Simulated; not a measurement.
# ZnAg: candidate structures, part 3 of 3

Aim: relax 2 candidate structures of ZnAg by the same steps and rank them by energy.

DFT PBE, scalar-relativistic, plane waves, PAW. Earlier steps stand in the parts before.

### Step 7. The relaxation (candidate B)

The input, input.yaml:

```yaml
crystal:
  lattice:
    - [2.4873260551, -1.4363366924, 0.0]
    - [2.4873260551, 1.4363366924, 0.0]
    - [-0.0290379432, 0.0, 4.4175516368]
  atoms:
    - { symbol: Zn, position: [0.33332127, 0.33332127, 0.24999943] }
    - { symbol: Ag, position: [0.66667473, 0.66667473, 0.75000157] }
basis:
  ecutwfc: 420
kpoints:
  mp_grid: { grid: [22, 22, 12] }
hamiltonian:
  xc: pbe
scf:
  occupations: { method: gaussian, width: 0.1 }
output:
  forces: true
  stress: true
  eigenvalues: true
relax:
  adjacent_minimum: "off"
  f_tol: 0.01
  max_steps: 80
  cell: { stress_tol: 0.05 }
```

Run with:

```console
> dft run input.yaml --threads 1 --pin off --max-ram 2560MiB --backend cpu --events-out ev --progress --plain --runs-dir out
```

Output:

```text
Warning: RAYON_NUM_THREADS=1 ignored (pool sized by the plan → 1); use --threads N
Engine: dft, aarch64-unknown-linux-gnu
Pseudopotentials: kind: paw
Pseudopotential: Zn, paw, valence charge 12, recommended cutoff 420 eV (normal), Zn.paw
Pseudopotential: Ag, paw, valence charge 19, recommended cutoff 420 eV (normal), Ag.paw
Functional definition: PBE
  parameter kappa = 0.804
  parameter beta = 0.06672455060314922
  exchange = pbe_x(kappa = kappa, mu = beta*pi^2/3)
  correlation = pbe_c(beta = beta)
Crystal: 2 atoms, lattice volume = 31.565 Å³
Basis set: ecut = 420 eV, 621 PW (Γ), exchange–correlation on 40×40×60 points (8 copies of the dense FFT grid, shifted against one another)
Bands: 20, of which v1, the nominal top of the filled ones, is band 16 counted from 1 (15 counted from 0)
Symmetry: 2 space group operations
Space group: Cm (ITA 8), of the structure as read, at distance tolerance 3.2e-5 Å
k-points: 1531 of 5808 (time reversal used)
Non-local potential: Zn, projectors of the file, l = 0: 2, l = 1: 2, l = 2: 3, l = 3: 1
Non-local potential: Ag, projectors of the file, l = 0: 3, l = 1: 2, l = 2: 2, l = 3: 1
PAW form: soft (Blöchl's): semilocal exchange-correlation on the pseudo side does not see the compensation charge
PAW one-centre angular grid: Zn, 590 points (default); XC on 64 Gauss nodes
PAW one-centre angular grid: Ag, 590 points (default); XC on 64 Gauss nodes
Initial density: superposition of atomic densities (neutral atoms: chi_scale 0, normalization atom), corrected by the library's trained network
Initial wavefunctions: pseudopotential atomic-orbital guess
Functional: x = pbe(κ = 0.804, μ = 0.2195149727645171), c = pbe(β = 0.06672455060314922)
SCF iter   1: F=—  HF=-10909.657088 eV  |F-HF|=—  |Δ(HF+E_count)|=         —  Δρ=1.82e-3  dr2=4.47e-4  ethr=1.77e-3  ⟨swp⟩=5.1  Hψ=128238  notcnv=0
preconditioner: auto → none  [metal: Δε(μ)=0.003 eV  Ē_g=12.781 eV  σ=0.100 eV  W_gap=0.02  n_scr=8 (ndim 8)  ℏωp=31.7 eV  f_vac=0.000  D(μ)=0.68/eV (n_scr^D=2)  sad-step TF]
SCF iter   2: F=—  HF=-10909.657965 eV  |F-HF|=—  |Δ(HF+E_count)|=   8.77e-4  Δρ=9.83e-4  dr2=1.22e-4  ethr=1.44e-6  ⟨swp⟩=2.2  Hψ=61399  notcnv=0
SCF iter   3: F=—  HF=-10909.658074 eV  |F-HF|=—  |Δ(HF+E_count)|=   1.09e-4  Δρ=5.89e-4  dr2=1.15e-4  ethr=3.94e-7  ⟨swp⟩=2.0  Hψ=47623  notcnv=0
SCF iter   4: F=—  HF=-10909.658039 eV  |F-HF|=—  |Δ(HF+E_count)|=   3.50e-5  Δρ=1.02e-4  dr2=1.29e-6  ethr=3.71e-7  ⟨swp⟩=2.0  Hψ=46957  notcnv=0
SCF iter   5: F=—  HF=-10909.658047 eV  |F-HF|=—  |Δ(HF+E_count)|=   7.52e-6  Δρ=6.23e-5  dr2=1.87e-6  ethr=4.17e-9  ⟨swp⟩=2.0  Hψ=47681  notcnv=0
SCF iter   6: F=—  HF=-10909.658046 eV  |F-HF|=—  |Δ(HF+E_count)|=   4.86e-7  Δρ=2.03e-5  dr2=1.57e-7  ethr=4.17e-9  ⟨swp⟩=2.0  Hψ=47073  notcnv=0
SCF iter   7: F=-10909.658046 eV  HF=-10909.658046 eV  |F-HF|=9.11e-9  |Δ(HF+E_count)|=   4.66e-9  Δρ=7.26e-6  dr2=1.37e-8  ethr=3.23e-10  ⟨swp⟩=4.9  Hψ=112232  notcnv=0
SCF 1 converged in 7 iterations: F = -10909.658046 eV  dr2 = 1.37e-8
relax step   1: F+E_penalty+E_count = -10909.65804646 eV  Δ(F+E_penalty+E_count) = +0.000e0 eV  max|allowed force component| = 4.908e-4 eV/Å  Δτ_max = 0.0000 Å  P = +3.668 GPa  Ω = 31.565 Å³  (7 SCF iters, dr2 threshold 1.00e-7 eV, accepted)
Crystal: 2 atoms, lattice volume = 33.081 Å³
Basis set: ecut = 420 eV, 627 PW (Γ), exchange–correlation on 40×40×60 points (8 copies of the dense FFT grid, shifted against one another)
Initial density: handed on by an earlier stage of this run
Initial wavefunctions: those handed on with the density
iter 1 solved again at ethr=4.16e-5 eV; its pass at ethr=3.10e-3 eV (dr2=1.29e-2 eV) is discarded
SCF iter   1: F=—  HF=-10909.674562 eV  |F-HF|=—  |Δ(HF+E_count)|=         —  Δρ=5.24e-3  dr2=1.32e-2  ethr=4.16e-5  ⟨swp⟩=1.8  Hψ=169241  notcnv=0
preconditioner: auto → none  [metal: Δε(μ)=0.001 eV  Ē_g=12.460 eV  σ=0.100 eV  W_gap=0.01  n_scr=8 (ndim 8)  ℏωp=31.0 eV  f_vac=0.000  D(μ)=0.70/eV (n_scr^D=2)]
SCF iter   2: F=—  HF=-10909.672950 eV  |F-HF|=—  |Δ(HF+E_count)|=   1.61e-3  Δρ=4.62e-3  dr2=7.16e-3  ethr=4.16e-5  ⟨swp⟩=2.3  Hψ=58826  notcnv=0
SCF iter   3: F=—  HF=-10909.671114 eV  |F-HF|=—  |Δ(HF+E_count)|=   1.84e-3  Δρ=8.32e-4  dr2=1.37e-4  ethr=2.31e-5  ⟨swp⟩=2.2  Hψ=49329  notcnv=0
SCF iter   4: F=—  HF=-10909.671108 eV  |F-HF|=—  |Δ(HF+E_count)|=   6.24e-6  Δρ=5.15e-4  dr2=5.99e-5  ethr=4.42e-7  ⟨swp⟩=2.1  Hψ=51269  notcnv=0
SCF iter   5: F=—  HF=-10909.671089 eV  |F-HF|=—  |Δ(HF+E_count)|=   1.92e-5  Δρ=5.22e-5  dr2=3.28e-7  ethr=1.93e-7  ⟨swp⟩=2.1  Hψ=42078  notcnv=0
SCF iter   6: F=-10909.671089 eV  HF=-10909.671089 eV  |F-HF|=4.23e-8  |Δ(HF+E_count)|=   2.57e-7  Δρ=2.99e-5  dr2=9.60e-8  ethr=6.45e-10  ⟨swp⟩=6.6  Hψ=148096  notcnv=0
SCF 2 converged in 6 iterations: F = -10909.671089 eV  dr2 = 9.60e-8
relax step   2: F+E_penalty+E_count = -10909.67108898 eV  Δ(F+E_penalty+E_count) = -1.304e-2 eV  max|allowed force component| = 1.304e-4 eV/Å  Δτ_max = 0.0000 Å  P = -0.671 GPa  Ω = 33.081 Å³  energy of the carried Pulay correction = -8.266e-4 eV  (6 SCF iters, dr2 threshold 2.00e-7 eV, accepted)
Crystal: 2 atoms, lattice volume = 32.851 Å³
iter 1 solved again at ethr=8.33e-7 eV; its pass at ethr=3.10e-3 eV (dr2=2.58e-4 eV) is discarded
SCF iter   1: F=—  HF=-10909.671849 eV  |F-HF|=—  |Δ(HF+E_count)|=         —  Δρ=8.08e-4  dr2=3.05e-4  ethr=8.33e-7  ⟨swp⟩=2.0  Hψ=161100  notcnv=0
preconditioner: auto → none  [metal: Δε(μ)=0.004 eV  Ē_g=12.465 eV  σ=0.100 eV  W_gap=0.02  n_scr=8 (ndim 8)  ℏωp=31.1 eV  f_vac=0.000  D(μ)=0.65/eV (n_scr^D=2)]
SCF iter   2: F=—  HF=-10909.671818 eV  |F-HF|=—  |Δ(HF+E_count)|=   3.07e-5  Δρ=7.12e-4  dr2=1.71e-4  ethr=8.33e-7  ⟨swp⟩=2.0  Hψ=52798  notcnv=0
SCF iter   3: F=—  HF=-10909.671785 eV  |F-HF|=—  |Δ(HF+E_count)|=   3.30e-5  Δρ=1.19e-4  dr2=2.79e-6  ethr=5.52e-7  ⟨swp⟩=2.0  Hψ=39538  notcnv=0
SCF iter   4: F=—  HF=-10909.671784 eV  |F-HF|=—  |Δ(HF+E_count)|=   7.52e-7  Δρ=7.26e-5  dr2=1.11e-6  ethr=8.98e-9  ⟨swp⟩=2.1  Hψ=48831  notcnv=0
SCF iter   5: F=-10909.671784 eV  HF=-10909.671784 eV  |F-HF|=2.40e-9  |Δ(HF+E_count)|=   3.61e-7  Δρ=7.15e-6  dr2=6.39e-9  ethr=6.45e-10  ⟨swp⟩=3.7  Hψ=131175  notcnv=0
SCF 3 converged in 5 iterations: F = -10909.671784 eV  dr2 = 6.39e-9
relax step   3: F+E_penalty+E_count = -10909.67178392 eV  Δ(F+E_penalty+E_count) = -6.949e-4 eV  max|allowed force component| = 4.856e-5 eV/Å  Δτ_max = 0.0000 Å  P = -0.086 GPa  Ω = 32.851 Å³  energy of the carried Pulay correction = -7.049e-4 eV  (5 SCF iters, dr2 threshold 2.00e-7 eV, accepted)
Crystal: 2 atoms, lattice volume = 32.839 Å³
iter 1 solved again at ethr=2.23e-8 eV; its pass at ethr=3.10e-3 eV (dr2=6.91e-6 eV) is discarded
SCF iter   1: F=—  HF=-10909.671817 eV  |F-HF|=—  |Δ(HF+E_count)|=         —  Δρ=9.16e-5  dr2=2.82e-6  ethr=2.23e-8  ⟨swp⟩=3.3  Hψ=176748  notcnv=0
preconditioner: auto → none  [metal: Δε(μ)=0.002 eV  Ē_g=12.473 eV  σ=0.100 eV  W_gap=0.01  n_scr=8 (ndim 8)  ℏωp=31.1 eV  f_vac=0.000  D(μ)=0.65/eV (n_scr^D=2)]
SCF iter   2: F=—  HF=-10909.671832 eV  |F-HF|=—  |Δ(HF+E_count)|=   1.47e-5  Δρ=7.02e-5  dr2=1.53e-6  ethr=9.11e-9  ⟨swp⟩=2.1  Hψ=48054  notcnv=0
SCF iter   3: F=-10909.671832 eV  HF=-10909.671832 eV  |F-HF|=2.90e-8  |Δ(HF+E_count)|=   3.60e-7  Δρ=2.37e-5  dr2=1.03e-7  ethr=4.20e-10  ⟨swp⟩=3.5  Hψ=125298  notcnv=0
SCF 4 converged in 3 iterations: F = -10909.671832 eV  dr2 = 1.03e-7
relax step   4: F+E_penalty+E_count = -10909.67183161 eV  Δ(F+E_penalty+E_count) = -4.768e-5 eV  max|allowed force component| = 1.275e-5 eV/Å  Δτ_max = 0.0000 Å  P = -0.045 GPa  Ω = 32.839 Å³  energy of the carried Pulay correction = -6.993e-4 eV  (3 SCF iters, dr2 threshold 1.30e-7 eV, accepted)
Crystal: 2 atoms, lattice volume = 32.823 Å³
iter 1 solved again at ethr=2.77e-8 eV; its pass at ethr=3.10e-3 eV (dr2=8.58e-6 eV) is discarded
SCF iter   1: F=—  HF=-10909.671842 eV  |F-HF|=—  |Δ(HF+E_count)|=         —  Δρ=1.08e-4  dr2=3.50e-6  ethr=2.77e-8  ⟨swp⟩=3.2  Hψ=175674  notcnv=0
preconditioner: auto → none  [metal: Δε(μ)=0.000 eV  Ē_g=12.478 eV  σ=0.100 eV  W_gap=0.00  n_scr=8 (ndim 8)  ℏωp=31.1 eV  f_vac=0.000  D(μ)=0.64/eV (n_scr^D=2)]
SCF iter   2: F=—  HF=-10909.671856 eV  |F-HF|=—  |Δ(HF+E_count)|=   1.42e-5  Δρ=7.50e-5  dr2=1.59e-6  ethr=1.13e-8  ⟨swp⟩=2.0  Hψ=43100  notcnv=0
SCF iter   3: F=—  HF=-10909.671855 eV  |F-HF|=—  |Δ(HF+E_count)|=   3.42e-7  Δρ=2.99e-5  dr2=1.86e-7  ethr=5.12e-9  ⟨swp⟩=2.0  Hψ=40475  notcnv=0
SCF iter   4: F=-10909.671855 eV  HF=-10909.671855 eV  |F-HF|=2.81e-8  |Δ(HF+E_count)|=   1.07e-8  Δρ=1.29e-5  dr2=2.93e-8  ethr=9.69e-11  ⟨swp⟩=3.4  Hψ=135246  notcnv=0
SCF 5 converged in 4 iterations: F = -10909.671855 eV  dr2 = 2.93e-8
relax step   5: F+E_penalty+E_count = -10909.67185537 eV  Δ(F+E_penalty+E_count) = -2.377e-5 eV  max|allowed force component| = 5.553e-5 eV/Å  Δτ_max = 0.0002 Å  P = -0.001 GPa  Ω = 32.823 Å³  energy of the carried Pulay correction = -6.910e-4 eV  (4 SCF iters, dr2 threshold 3.00e-8 eV, accepted)
Initial wavefunctions: pseudopotential atomic-orbital guess (no wavefunctions were taken with the density)
iter 1 solved again at ethr=2.34e-8 eV; its pass at ethr=3.10e-3 eV (dr2=7.26e-6 eV) is discarded
SCF iter   1: F=—  HF=-10909.672284 eV  |F-HF|=—  |Δ(HF+E_count)|=         —  Δρ=4.09e-4  dr2=1.62e-6  ethr=2.34e-8  ⟨swp⟩=3.1  Hψ=221147  notcnv=0
preconditioner: auto → none  [metal: Δε(μ)=0.000 eV  Ē_g=12.479 eV  σ=0.100 eV  W_gap=0.00  n_scr=8 (ndim 8)  ℏωp=31.1 eV  f_vac=0.000  D(μ)=0.64/eV (n_scr^D=2)]
SCF iter   2: F=—  HF=-10909.672450 eV  |F-HF|=—  |Δ(HF+E_count)|=   1.66e-4  Δρ=2.17e-4  dr2=1.35e-6  ethr=5.21e-9  ⟨swp⟩=2.0  Hψ=47818  notcnv=0
SCF iter   3: F=—  HF=-10909.672492 eV  |F-HF|=—  |Δ(HF+E_count)|=   4.16e-5  Δρ=8.88e-5  dr2=1.77e-7  ethr=4.36e-9  ⟨swp⟩=2.0  Hψ=44637  notcnv=0
SCF iter   4: F=—  HF=-10909.672501 eV  |F-HF|=—  |Δ(HF+E_count)|=   9.03e-6  Δρ=1.63e-5  dr2=5.59e-8  ethr=5.72e-10  ⟨swp⟩=2.0  Hψ=47982  notcnv=0
SCF iter   5: F=—  HF=-10909.672501 eV  |F-HF|=—  |Δ(HF+E_count)|=   7.94e-8  Δρ=7.74e-6  dr2=1.41e-9  ethr=1.80e-10  ⟨swp⟩=2.0  Hψ=39255  notcnv=0
SCF iter   6: F=—  HF=-10909.672501 eV  |F-HF|=—  |Δ(HF+E_count)|=   6.83e-8  Δρ=4.20e-7  dr2=2.24e-11  ethr=4.55e-12  ⟨swp⟩=2.5  Hψ=47982  notcnv=0
SCF iter   7: F=-10909.672501 eV  HF=-10909.672501 eV  |F-HF|=2.00e-11  |Δ(HF+E_count)|=  7.09e-11  Δρ=1.30e-7  dr2=6.59e-13  ethr=1.00e-12  ⟨swp⟩=5.0  Hψ=129758  notcnv=0
SCF 6 converged in 7 iterations: F = -10909.672501 eV  dr2 = 6.59e-13
relax step   6: F+E_penalty+E_count = -10909.67250095 eV  Δ(F+E_penalty+E_count) = -6.456e-4 eV  max|allowed force component| = 5.016e-5 eV/Å  Δτ_max = 0.0000 Å  P = -0.012 GPa  Ω = 32.823 Å³  stress off target by 1.95e-2 GPa  SCF on the basis re-selected at this cell (its energy is not comparable with the rows above)  (7 SCF iters)
basis re-selected at this cell: Δ(F+E_penalty+E_count) = -6.456e-4 eV, ΔP = -0.010 GPa vs the last step (what re-selecting the basis moved, of the pressure what is left beyond the Pulay correction that the steps carried, after the strain that the cell walked since its last selection, with what the two solves' SCF thresholds leave and, on support functions, any second-order correction that the steps lacked; it is no measure of the basis error at this ecutwfc). This SCF's stress stands 1.95e-2 GPa from its target on what of the cell is left free (relax.cell.stress_tol is 5.00e-2 GPa) and its largest allowed force component is 5.02e-5 eV/Å (relax.f_tol is 1.00e-2 eV/Å): within both
SCF converged after 7 iterations
Free energy (F): -10909.672501 eV
Harris-Foulkes:  -10909.672501 eV  (|F-HF|=2.00e-11)
Internal energy: -10909.669281 eV  (E = F + TS)
E sigma→0 (E₀):  -10909.670891 eV
Entropy (-TS):   -0.003220 eV (-1.610 meV/atom)
Fermi energy:    14.099598 eV
--- Per-component energies (eV) ---
  E_band       = -213.473579
  E_kinetic    = 657.410843
  E_local      = -3915.139829  (includes V_loc(G=0)·N_el)
  E_nonlocal   = 691.018113
  E_hartree    = 1722.274403
  E_xc         = -322.365159
  E_vxc        = -287.254439  (∫ρ·V_xc dr)
  E_paw        = -5727.251500  (= ΣΔE_a)
  E_vpaw       = -804.057042  (= ΣTr[D̂ρ^β])
  E_aug_tail   = -0.000043  (compensation charges beyond the density's cutoff)
  E_ewald      = -4015.616109
  E_smearing   = -0.003220  (= −TS)
  E_closure    = -0.000000  (closes the sum)
  Σ components = -10909.672501   (vs F -10909.672501, Δ=0.00e0)
--- Forces (eV/Å), atoms counted from 1 ---
  atom   1  Zn     0.00005016     0.00000000     0.00000009
  atom   2  Ag    -0.00005017     0.00000000    -0.00000004
  max |Σ_I F_I| component: 4.23e-8 eV/Å
--- Stress (GPa, compression-positive) ---
       -0.018664       0.000000       0.002841
        0.000000      -0.006818       0.000000
        0.002841       0.000000      -0.009249
  P = ⅓ Tr σ = -0.0116 GPa (-0.116 kbar)
--- Band table (eV; the first three rows and the last of 1531) ---
  k-point 0: bands = ["-78.2724", "-41.7878", "-41.6620", "-41.6620", "5.0365", "6.4643", "6.8858", "6.8865", "7.1171", "7.1173", "8.2677", "9.1869", "9.1891", "10.0900", "10.0904", "12.9842", "16.2990", "28.3127", "28.3189", "29.0104"]
  k-point 1: bands = ["-78.2724", "-41.7878", "-41.6620", "-41.6620", "5.0940", "6.4739", "6.8832", "6.8839", "7.1168", "7.1170", "8.2548", "9.1916", "9.1937", "10.0886", "10.0890", "12.5218", "16.8662", "28.3371", "28.3431", "29.0212"]
  k-point 2: bands = ["-78.2724", "-41.7879", "-41.6620", "-41.6620", "5.2629", "6.5033", "6.8766", "6.8773", "7.1155", "7.1157", "8.2143", "9.2046", "9.2067", "10.0845", "10.0850", "11.6031", "18.1023", "28.3992", "28.4051", "29.0522"]
  k-point 1530: bands = ["-78.2629", "-41.7752", "-41.7697", "-41.6894", "6.4321", "6.4870", "6.8058", "7.0685", "7.3469", "7.9780", "8.3913", "9.6831", "9.9436", "10.7850", "12.6810", "13.9132", "15.2123", "17.2370", "24.4125", "26.3098"]
--- Relaxed structure (5 steps of the walk, 5 accepted, 1 SCFs on fresh bases) ---
  F+E_penalty+E_count = -10909.67250095 eV   max|allowed force component| = 5.016e-5 eV/Å   (the final SCF, on the basis selected at the relaxed cell)
  cell:  # Å, volume = 32.8229 Å³
    - [2.531477220268438, -1.461168959352253, 0.008240223693066696]
    - [2.531477220268438, 1.461168959352253, 0.008240223693066692]
    - [-0.014918541939951662, -4.269995193717549e-18, 4.4367819855633]
  atoms:
    - { symbol: Zn, position: [0.3333484332771717, 0.3333484332771717, 0.25000050565761206] }
    - { symbol: Ag, position: [0.6666475667228283, 0.6666475667228283, 0.750000494342388] }
```

It took 11 min on 1 thread of Arm Neoverse V1, shared host; peak memory 1.2 GiB.

The steps of the relaxation:

| step | E - E(step 1) (eV/cell) | largest force component (eV/Å) | pressure (GPa) | volume (Å³) |
| --- | --- | --- | --- | --- |
| 1 | 0.0000 | 0.0005 | 3.67 | 31.56 |
| 2 | -0.0130 | 0.0001 | -0.67 | 33.08 |
| 3 | -0.0137 | 0.0000 | -0.09 | 32.85 |
| 4 | -0.0138 | 0.0000 | -0.05 | 32.84 |
| 5 | -0.0138 | 0.0001 | 0.00 | 32.82 |
| 6 | -0.0145 | 0.0001 | -0.01 | 32.82 |

Step 1 is the start. Step 6 repeats the geometry before it on a plane-wave basis chosen anew for that cell, so its energy need not be comparable with the rows above.

Lengths and angles in the start's conventional setting:

|  | before | after | change |
| --- | --- | --- | --- |
| a (Å) | 4.975 | 5.063 | +1.8 % |
| b (Å) | 2.873 | 2.922 | +1.7 % |
| c (Å) | 4.418 | 4.437 | +0.4 % |
| β (°) | 90.38 | 90.01 | -0.4 % |
| volume (Å³/atom) | 15.78 | 16.41 | +4.0 % |
| shortest distance (Å) | 2.753 | 2.787 | +1.2 % |
| space group (0.01 Å) | Cm | P-6m2 | changed |

Forces and stress were held to the start's 2 operations: a distortion of lower symmetry was not tested.

### Step 8. Variant: ecutwfc 600 eV

The input, input.yaml:

```yaml
crystal:
  lattice:
    - [2.5314772203, -1.4611689594, 0.0082402237]
    - [2.5314772203, 1.4611689594, 0.0082402237]
    - [-0.0149185419, 0.0, 4.4367819856]
  atoms:
    - { symbol: Zn, position: [0.3333484333, 0.3333484333, 0.2500005057] }
    - { symbol: Ag, position: [0.6666475667, 0.6666475667, 0.7500004943] }
basis:
  ecutwfc: "600 eV"
kpoints:
  mp_grid: { grid: [22, 22, 12] }
hamiltonian:
  xc: pbe
scf:
  occupations: { method: gaussian, width: 0.1 }
output:
  forces: true
  eigenvalues: true
  stress: true
```

Run with:

```console
> dft run input.yaml --threads 1 --pin off --max-ram 2560MiB --backend cpu --events-out ev --progress --plain --runs-dir out
```

Output, cut to the lines that bear on the results:

```text
Warning: RAYON_NUM_THREADS=1 ignored (pool sized by the plan → 1); use --threads N
[...]
Pseudopotentials: kind: paw
Pseudopotential: Zn, paw, valence charge 12, recommended cutoff 420 eV (normal), Zn.paw
Pseudopotential: Ag, paw, valence charge 19, recommended cutoff 420 eV (normal), Ag.paw
Functional definition: PBE
[...]
Crystal: 2 atoms, lattice volume = 32.823 Å³
[...]
--- Stress (GPa, compression-positive) ---
       -0.024280      -0.000000       0.002829
       -0.000000      -0.012478       0.000000
        0.002829       0.000000      -0.011965
  P = ⅓ Tr σ = -0.0162 GPa (-0.162 kbar)
--- Band table (eV; the first three rows and the last of 1531) ---
  k-point 0: bands = ["-78.2777", "-41.7911", "-41.6655", "-41.6655", "5.0355", "6.4605", "6.8815", "6.8822", "7.1127", "7.1130", "8.2658", "9.1853", "9.1874", "10.0882", "10.0886", "12.9828", "16.2973", "28.3113", "28.3174", "29.0070"]
[...]
```

Wall time 3 min (1 thread of Arm Neoverse V1, shared host); peak memory 1.7 GiB.

| run | ending | energy change | pressure (GPa) | gap (eV) | force (eV/Å) | cycles | time |
| --- | --- | --- | --- | --- | --- | --- | --- |
| step 7 | converged | 0 | 0.0 | 0.00 | 0.00 | - | 11 min |
| variant | converged | -1.9 meV/atom | 0.0 | 0.00 | 0.00 | 7 | 3 min |

Changing the cutoff moves the energy by -1.9 meV/atom. More plane waves (600 against 420 eV) lower the energy, so the reference carries about that much basis error.

### Step 9. Results

What follows sums up all 3 parts. Changes of volume or cell count from the first structure of part 1.

Formation energies count from the elements, computed with the same settings in runs not shown here.

```
candidate                                                             start  space group at the end  atoms  volume (Å³/atom)  energy above the lowest (meV/atom)  gap on the mesh (eV)  formation energy (eV/atom)
        A  structure listed in a database for this formula (Pm-3m, No. 221)                   Pm-3m      2             16.14                                 0.0                  0.00                      -0.051
        B       structure listed in a database for this formula (Cm, No. 8)                   P-6m2      2             16.41                                 6.1                  0.00                      -0.045
```

A (Pm-3m) is lowest, 6 meV/atom under B. The ranking holds among these candidates alone. Candidate B ended in another space group than at the start: Cm to P-6m2. With -0.05 eV/atom the lowest lies under the elements, which doesn't yet make it stable against other compounds of them.
